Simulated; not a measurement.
**The cluster K₄H₄: one molecule under many settings**

How do the results and run time of the cluster K₄H₄ respond when the settings are drawn wide?

Program: an electronic-structure code, Gaussian basis. Level of theory: the settings change from run to run. These are calculated values, not measurements.

1 further run of the same task is left out (it didn't finish).

## Step 1: The relaxed structure

The geometry comes from an earlier relaxation with r2SCAN-D4/def2-SVP; it is a stationary point, not always the lowest conformer.

8 atoms, charge 0, spin multiplicity 1.

Atoms are counted from 1 here; the program's logs count them from 0.

Bond lengths: K1–K2 3.786 Å, K1–K3 3.787 Å, K1–K4 3.787 Å, K1–H5 2.636 Å, K1–H6 2.636 Å, K1–H7 2.636 Å, K2–K3 3.786 Å, K2–K4 3.786 Å, K2–H5 2.636 Å, K2–H7 2.636 Å, K2–H8 2.636 Å, K3–K4 3.787 Å, K3–H6 2.636 Å, K3–H7 2.636 Å, K3–H8 2.636 Å, K4–H5 2.636 Å, K4–H6 2.636 Å, K4–H8 2.636 Å. Angles: K2–K1–K3 60.0°, K2–K1–K4 60.0°, K2–K1–H5 44.1°, K2–K1–H6 88.7°, K2–K1–H7 44.1°, K3–K1–K4 60.0°, K3–K1–H5 88.7°, K3–K1–H6 44.1°, K3–K1–H7 44.1°, K4–K1–H5 44.1°, K4–K1–H6 44.1°, K4–K1–H7 88.7°, H5–K1–H6 88.1°, H5–K1–H7 88.2°, H6–K1–H7 88.1°, K1–K2–K3 60.0°, K1–K2–K4 60.0°, K1–K2–H5 44.1° and more.

## Step 2: BHLYP/def2-mTZVPP

Set apart from the defaults: atoms shaken by 0.03 Å, a point charge of -1.00 e beside it, the search for lower states set to full.

in.yaml reads:

```yaml
crystal:
  periodic: [false, false, false]
  atoms:
    - {symbol: K, position_ang: [-0.408052, 2.321294, 0.104477]}
    - {symbol: K, position_ang: [-1.294309, -1.109006, 1.648391]}
    - {symbol: K, position_ang: [-0.504645, -0.783090, -2.142706]}
    - {symbol: K, position_ang: [2.225326, -0.383448, 0.439528]}
    - {symbol: H, position_ang: [0.541340, 0.743200, 2.031509]}
    - {symbol: H, position_ang: [1.193930, 1.090984, -1.579567]}
    - {symbol: H, position_ang: [-2.167781, 0.306804, -0.427640]}
    - {symbol: H, position_ang: [0.434296, -2.205415, -0.114099]}
basis:
  gaussian: {orbitals: def2-mTZVPP, point_charges: [{charge: -1.00, position_ang: [6.317, 0.376, 0.590]}]}
hamiltonian: {xc: {name: BHLYP}}
scf: {lower_state_search: full}
output: {forces: true}
```

On the command line:

```sh
$ dft run in.yaml --threads 4 --pin off --events-out ev --progress --plain --max-ram 3916MiB
```

Output, cut to the lines that bear on the results:

```text
Functional definition: BHLYP
  name "BHLYP"
  cite "Becke, J. Chem. Phys. 98, 1372 (1993) doi:10.1063/1.464304"
  cite "Becke, Phys. Rev. A 38, 3098 (1988) doi:10.1103/PhysRevA.38.3098"
  cite "Lee, Yang & Parr, Phys. Rev. B 37, 785 (1988) doi:10.1103/PhysRevB.37.785"
[...]
1080 factors; integrals over basis functions are off by at most 1.6e-4 eV
[...]
mean field -65363.70984261 eV, -2402.0720316020 hartree, gradient 1.3e-5 eV, S^2 0.000000; 0 other end points of the search recorded, 0 dependent functions left out
[...]
reference -65363.71003206 eV, -2402.0720385644 hartree; 40, 40 occupied and 52, 52 virtual orbitals, 1080 factors
Total energy: -65363.71003206 eV, -2402.0720385644 hartree
Atom 0 at    -0.408052     2.321294     0.104477 Å, force     0.124129    -0.250982    -0.012597 eV/Å
Atom 1 at    -1.294309    -1.109006     1.648391 Å, force     0.212831     0.073695    -0.223772 eV/Å
Atom 2 at    -0.504645    -0.783090    -2.142706 Å, force     0.096482     0.008212     0.160505 eV/Å
Atom 3 at     2.225326    -0.383448     0.439528 Å, force     0.730465     0.126621    -0.051879 eV/Å
Atom 4 at     0.541340     0.743200     2.031509 Å, force    -0.308877     0.094521     0.131872 eV/Å
Atom 5 at     1.193930     1.090984    -1.579567 Å, force    -0.192307     0.084073    -0.083243 eV/Å
Atom 6 at    -2.167781     0.306804    -0.427640 Å, force    -0.162225     0.080614     0.048399 eV/Å
Atom 7 at     0.434296    -2.205415    -0.114099 Å, force    -0.223437    -0.119622     0.012516 eV/Å
Dipole moment:     0.384300     0.082719     0.144805 e Å
```

It took 2.4 s on 4 threads of Arm Neoverse V2, shared host.

Largest force 0.743 eV/Å, dipole 2.01 D.

## Step 3: wPBEh/def2-SVP

This run has atoms shaken by 0.08 Å.

in.yaml reads:

```yaml
crystal:
  periodic: [false, false, false]
  atoms:
    - {symbol: K, position_ang: [-0.437667, 2.263954, -0.012744]}
    - {symbol: K, position_ang: [-1.211763, -0.987053, 1.612685]}
    - {symbol: K, position_ang: [-0.525773, -0.807920, -2.162553]}
    - {symbol: K, position_ang: [2.183869, -0.405578, 0.426342]}
    - {symbol: H, position_ang: [0.574661, 0.771198, 2.010513]}
    - {symbol: H, position_ang: [1.263138, 1.108129, -1.541231]}
    - {symbol: H, position_ang: [-2.079334, 0.349517, -0.346611]}
    - {symbol: H, position_ang: [0.417647, -2.214141, -0.103436]}
basis:
  gaussian: {orbitals: def2-SVP}
hamiltonian: {xc: {name: wPBEh}}
scf: {omitted_lower_state_checks: [starts]}
output: {forces: true}
```

The command is unchanged.

Output, cut to the lines that bear on the results:

```text
Functional definition: wPBEh
  name "wPBEh"
  cite "Heyd, Scuseria & Ernzerhof, J. Chem. Phys. 118, 8207 (2003) doi:10.1063/1.1564060"
  cite "Krukau, Vydrov, Izmaylov & Scuseria, J. Chem. Phys. 125, 224106 (2006) doi:10.1063/1.2404663"
  cite "Heyd & Scuseria, J. Chem. Phys. 120, 7274 (2004) doi:10.1063/1.1668634"
  cite "Ernzerhof & Perdew, J. Chem. Phys. 109, 3313 (1998) doi:10.1063/1.476928"
  cite "Perdew, Burke & Ernzerhof, Phys. Rev. Lett. 77, 3865 (1996) doi:10.1103/PhysRevLett.77.3865"
  parent pbe
[...]
1116 factors; integrals over basis functions are off by at most 3.4e-4 eV
125 factors; integrals over basis functions are off by at most 1.7e-6 eV
[...]
mean field -65338.48221377 eV, -2401.1449333420 hartree, gradient 1.0e-5 eV, S^2 0.000000; 0 other end points of the search recorded, 0 dependent functions left out
[...]
reference -65338.48226685 eV, -2401.1449352929 hartree; 40, 40 occupied and 76, 76 virtual orbitals, 1116 factors
Total energy: -65338.48226685 eV, -2401.1449352929 hartree
Atom 0 at    -0.437667     2.263954    -0.012744 Å, force     0.075327     0.097769     0.118321 eV/Å
Atom 1 at    -1.211763    -0.987053     1.612685 Å, force    -0.078874    -0.188418     0.060337 eV/Å
Atom 2 at    -0.525773    -0.807920    -2.162553 Å, force     0.036491     0.001666     0.128601 eV/Å
Atom 3 at     2.183869    -0.405578     0.426342 Å, force     0.170468     0.025913    -0.059828 eV/Å
Atom 4 at     0.574661     0.771198     2.010513 Å, force    -0.023759     0.123073     0.023054 eV/Å
Atom 5 at     1.263138     1.108129    -1.541231 Å, force    -0.035095    -0.100685    -0.073032 eV/Å
Atom 6 at    -2.079334     0.349517    -0.346611 Å, force    -0.098769     0.016965    -0.158405 eV/Å
Atom 7 at     0.417647    -2.214141    -0.103436 Å, force    -0.045788     0.023718    -0.039048 eV/Å
Dipole moment:    -0.122754     0.033953    -0.108851 e Å
Checks for a lower state left out: starts
```

Wall time 3.3 s (4 threads of Arm Neoverse V2, shared host).

Largest force 0.213 eV/Å, dipole 0.80 D.

## Step 4: PBE/6-31G*

Set apart from the defaults: D3(BJ) dispersion.

in.yaml reads:

```yaml
crystal:
  periodic: [false, false, false]
  atoms:
    - {symbol: K, position_ang: [-0.441664, 2.273563, 0.113822]}
    - {symbol: K, position_ang: [-1.271169, -1.114723, 1.586475]}
    - {symbol: K, position_ang: [-0.538297, -0.787305, -2.113836]}
    - {symbol: K, position_ang: [2.251160, -0.371961, 0.413565]}
    - {symbol: H, position_ang: [0.521366, 0.762564, 2.046915]}
    - {symbol: H, position_ang: [1.231119, 1.079225, -1.536417]}
    - {symbol: H, position_ang: [-2.180182, 0.360330, -0.400147]}
    - {symbol: H, position_ang: [0.427667, -2.201704, -0.110377]}
basis:
  gaussian: {orbitals: "6-31G*"}
hamiltonian: {xc: {name: PBE}, dispersion: d3bj}
scf: {omitted_lower_state_checks: [starts]}
output: {forces: true}
```

Launched as before.

Output, cut to the lines that bear on the results:

```text
Functional definition: PBE
  name "PBE"
  cite "Perdew, Burke & Ernzerhof, Phys. Rev. Lett. 77, 3865 (1996) doi:10.1103/PhysRevLett.77.3865"
  parent pbe
[...]
1736 factors; their error is unknown
[...]
mean field -65335.88481489 eV, -2401.0494806937 hartree, gradient 2.1e-6 eV, S^2 0.000000; 0 other end points of the search recorded, 0 dependent functions left out
[...]
reference -65335.88487440 eV, -2401.0494828809 hartree; 40, 40 occupied and 108, 108 virtual orbitals, 1736 factors
Total energy: -65336.08744137 eV, -2401.0569270796 hartree
Atom 0 at    -0.441664     2.273563     0.113822 Å, force     0.019631    -0.100114    -0.005175 eV/Å
Atom 1 at    -1.271169    -1.114723     1.586475 Å, force     0.055704     0.049460    -0.069704 eV/Å
Atom 2 at    -0.538297    -0.787305    -2.113836 Å, force     0.023847     0.035171     0.093395 eV/Å
Atom 3 at     2.251160    -0.371961     0.413565 Å, force    -0.099127     0.016732    -0.018737 eV/Å
Atom 4 at     0.521366     0.762564     2.046915 Å, force    -0.017838    -0.026240    -0.069047 eV/Å
Atom 5 at     1.231119     1.079225    -1.536417 Å, force    -0.041525    -0.036577     0.051882 eV/Å
Atom 6 at    -2.180182     0.360330    -0.400147 Å, force     0.073816    -0.012679     0.013494 eV/Å
Atom 7 at     0.427667    -2.201704    -0.110377 Å, force    -0.014510     0.074245     0.003890 eV/Å
Dipole moment:     0.000090    -0.000506    -0.000046 e Å
Checks for a lower state left out: starts
```

It took 3.9 s on 4 threads of Arm Neoverse V2, shared host.

Largest force 0.103 eV/Å, dipole 0.00 D.

## Step 5: All runs side by side

| level | charge | multiplicity | geometry | functions | energy (eV) | time |
| --- | --- | --- | --- | --- | --- | --- |
| BHLYP/def2-mTZVPP | 0 | 1 | shaken, point charge | 92 | -65363.710 | 2.4 s |
| wPBEh/def2-SVP | 0 | 1 | shaken | 116 | -65338.482 | 3.3 s |
| PBE/6-31G* | 0 | 1 | relaxed | 148 | -65336.087 | 3.9 s |

## Step 6: Outcome

| quantity | value |
| --- | --- |
| runs | 3 |
| quickest | BHLYP/def2-mTZVPP, 2.4 s |
| slowest | PBE/6-31G*, 3.9 s |

The runs differ in state or geometry as well as level, so their energies can't be set against each other. The times lie within a factor of two. At the r2SCAN-D4/def2-SVP geometry and in the same state, runs without warnings or point charges leave forces up to 0.10 eV/Å (PBE/6-31G*), against 0.2 eV/Å where the atoms were moved.
